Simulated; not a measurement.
# HfB3N: from a guess to a relaxed structure, part 2 of 2

Aim: relax a trial structure of HfB3N and see where it ends.

DFT PBE, scalar-relativistic, plane waves, PAW. Earlier steps stand in the parts before.

**4. Relaxation on the finer mesh**

The end of the coarse run is made exact in the group found at a tolerance of 0.06 Å and reduced to its primitive cell.

Input file input.yaml:

```yaml
crystal:
  lattice:
    - [4.4590324652, 0.0, 0.0]
    - [0.0, 4.4590324652, 0.0]
    - [0.0, 0.0, 4.4590324652]
  atoms:
    - { symbol: Hf, position: [0.5, 0.5, 0.5] }
    - { symbol: B, position: [0.5, 0.0, 0.5] }
    - { symbol: B, position: [0.0, 0.5, 0.5] }
    - { symbol: B, position: [0.5, 0.5, 0.0] }
    - { symbol: "N", position: [0.0, 0.0, 0.0] }
basis:
  ecutwfc: 420
kpoints:
  mp_grid: { grid: [8, 8, 8] }
hamiltonian:
  xc: pbe
scf:
  occupations: { method: gaussian, width: 0.1 }
output:
  forces: true
  stress: true
  eigenvalues: true
  write_density: true
  write_potential: true
  elf: true
  volumetric_format: npy
relax:
  adjacent_minimum: "off"
  f_tol: 0.01
  max_steps: 80
  cell: { stress_tol: 0.05 }
```

Launch:

```sh
$ dft run input.yaml --threads 1 --pin off --max-ram 2560MiB --backend cpu --events-out ev --progress --plain --runs-dir out
```

The log of the run, cut to the lines that bear on the results:

```text
Warning: RAYON_NUM_THREADS=1 ignored (pool sized by the plan → 1); use --threads N
[...]
Pseudopotentials: kind: paw
Pseudopotential: Hf, paw, valence charge 26, recommended cutoff 420 eV (normal), Hf.paw
Pseudopotential: B, paw, valence charge 3, recommended cutoff 420 eV (normal), B.paw
Pseudopotential: N, paw, valence charge 5, recommended cutoff 420 eV (normal), N.paw
Functional definition: PBE
[...]
Crystal: 5 atoms, lattice volume = 88.659 Å³
Basis set: ecut = 420 eV, 1743 PW (Γ), exchange–correlation on 60×60×60 points (8 copies of the dense FFT grid, shifted against one another)
Bands: 25, of which v1, the nominal top of the filled ones, is band 20 counted from 1 (19 counted from 0)
Symmetry: 48 space group operations
Space group: Pm-3m (ITA 221), of the structure as read, at distance tolerance 4.5e-5 Å
k-points: 35 of 512
[...]
  atom   5  N     -0.00000000     0.00000000    -0.00000000
[...]
--- Stress (GPa, compression-positive) ---
        0.010519       0.000000       0.000000
        0.000000       0.010519       0.000000
        0.000000       0.000000       0.010519
  P = ⅓ Tr σ = 0.0105 GPa (0.105 kbar)
--- Band table (eV; the first three rows and the last of 35) ---
[... band rows left out ...]
[...]
--- Relaxed structure (2 steps of the walk, 2 accepted, 1 SCFs on fresh bases) ---
  F+E_penalty+E_count = -16557.84424661 eV   max|allowed force component| = 6.999e-29 eV/Å   (the final SCF, on the basis selected at the relaxed cell)
  cell:  # Å, volume = 88.7351 Å³
    - [4.460310990180141, 0.0, 0.0]
    - [0.0, 4.460310990180141, 0.0]
    - [0.0, 0.0, 4.460310990180141]
  atoms:
    - { symbol: Hf, position: [0.5, 0.5, 0.5] }
    - { symbol: B, position: [0.5, -2.6713589060622013e-38, 0.5] }
    - { symbol: B, position: [7.311087532380763e-38, 0.5, 0.5] }
    - { symbol: B, position: [0.5, 0.5, 1.405978371611685e-39] }
    - { symbol: N, position: [-1.02636421127653e-37, 7.170489695219594e-38, 1.405978371611685e-39] }
```

It took 28 s on 1 thread of Arm Neoverse N1, shared host; peak memory 0.38 GiB.

The steps of the relaxation:

```csv
step,E - E(step 1) (eV/cell),largest force component (eV/Å),pressure (GPa),volume (Å³)
1,0.0000,0.0000,0.05,88.66
2,0.0001,0.0000,0.01,88.74
3,-0.0001,0.0000,0.01,88.74
```

Step 1 is the start. Step 3 repeats the geometry before it on a plane-wave basis chosen anew for that cell, so its energy need not be comparable with the rows above.

|  | before | after | change |
| --- | --- | --- | --- |
| a (Å) | 4.459 | 4.460 | 0.0 % |
| b (Å) | 4.459 | 4.460 | 0.0 % |
| c (Å) | 4.459 | 4.460 | 0.0 % |
| volume (Å³/atom) | 17.73 | 17.75 | +0.1 % |
| shortest distance (Å) | 2.230 | 2.230 | 0.0 % |
| space group (0.01 Å) | Pm-3m | Pm-3m | same |

Forces and stress were held to the start's 48 operations: a distortion of lower symmetry was not tested.

Density in a lattice plane of the grid's cell (edges 4.46 and 4.46 Å, at 0.500 of the third edge), which holds Hf and B.

Values in e/Å³, 12 rows by 12 columns:
```
 0.03  0.03  0.06  0.13  0.34  0.64  0.76  0.64  0.34  0.13  0.06  0.03
 0.05  0.06  0.07  0.13  0.28  0.54  0.70  0.54  0.28  0.13  0.07  0.06
 0.14  0.13  0.13  0.14  0.25  0.50  0.69  0.50  0.25  0.14  0.13  0.13
 0.35  0.34  0.28  0.25  0.57  2.18  3.67  2.18  0.57  0.25  0.28  0.34
 0.47  0.64  0.54  0.50  2.18 10.55 18.24 10.55  2.18  0.50  0.54  0.64
 0.33  0.76  0.70  0.69  3.67 18.24 31.50 18.24  3.67  0.69  0.70  0.76
 0.47  0.64  0.54  0.50  2.18 10.55 18.24 10.55  2.18  0.50  0.54  0.64
 0.35  0.34  0.28  0.25  0.57  2.18  3.67  2.18  0.57  0.25  0.28  0.34
 0.14  0.13  0.13  0.14  0.25  0.50  0.69  0.50  0.25  0.14  0.13  0.13
 0.05  0.06  0.07  0.13  0.28  0.54  0.70  0.54  0.28  0.13  0.07  0.06
 0.03  0.03  0.06  0.13  0.34  0.64  0.76  0.64  0.34  0.13  0.06  0.03
 0.02  0.03  0.05  0.14  0.35  0.47  0.33  0.47  0.35  0.14  0.05  0.03
```
Columns run along the first of these edges and rows up along the second, over one cell in 12 and 12 even steps from the bottom left corner. Atoms in the plane (fractional): Hf at (0.50, 0.50), B at (0.00, 0.50), B at (0.50, 0.00).

ELF in the same plane.

Ten even steps from ' ' (0.00) to '@' (0.91):
```
        ..--++####**==--::--==**####++--..      
      ....--++##%%@@%%%%%%%%%%@@%%##++--....    
..........::==**%%@@@@@@@@@@@@@@%%**==::........
------::::::--==++**##%%%%%%##**++==--::::::----
++++++++==::::::::--==========--::::::::==++++++
########**==::....::--==++==--::....::==**######
**##%%@@%%++::..::==**##%%##**==::..::++%%@@%%##
--++%%@@@@**----==##%%@@@@@@%%##==----**@@@@%%++
  ::##@@@@##====**%%@@@@@@@@@@%%**====##@@@@##::
  ..##@@@@##==++##%%@@@@%%@@@@%%##++==##@@@@##..
  ::##@@@@##====**%%@@@@@@@@@@%%**====##@@@@##::
--++%%@@@@**----==##%%@@@@@@%%##==----**@@@@%%++
**##%%@@%%++::..::==**##%%##**==::..::++%%@@%%##
########**==::....::--==++==--::....::==**######
++++++++==::::::::--==========--::::::::==++++++
------::::::--==++**##%%%%%%##**++==--::::::----
..........::==**%%@@@@@@@@@@@@@@%%**==::........
      ....--++##%%@@%%%%%%%%%%@@%%##++--....    
        ..--++####**==--::--==**####++--..      
        ..--++##**==..      ..==**##++--..      
```
Columns run along the first of these edges and rows up along the second, over one cell in 24 and 20 even steps from the bottom left corner. Atoms in the plane (fractional): Hf at (0.50, 0.50), B at (0.00, 0.50), B at (0.50, 0.00).

Both are smooth fields of the valence electrons: close to the nuclei they are not physical.

The highest ELF values outside the cores: 0.92 in the shell around B, 0.6 Å from B; 0.84 in the shell around N, 0.7 Å from N.

**5. Summary of results**

The summary covers parts 1 to 2. Changes of volume or cell count from the first structure of part 1.

```
                                                              quantity                                                                      value
                                symmetry at the end (tolerance 0.05 Å)                                                space group Pm-3m (No. 221)
                                                     conventional cell  a = 4.460 Å, b = 4.460 Å, c = 4.460 Å, α = 90.00°, β = 90.00°, γ = 90.00°
                                                                volume                                                              17.75 Å³/atom
energy over the elements (uncorrected; H, N, O, F and Cl as molecules)                                                              +3.06 eV/atom
                                                       gap on the mesh                                                               none (metal)
```

The space group Pm-3m (No. 221) is kept, and the volume per atom grows by 61.1 % from the first guess. The formation energy is positive, so the separate elements lie lower. No finished test with a distortion of lower symmetry is shown, so the end may be a saddle point. The runs treat Hf without spin-orbit coupling.
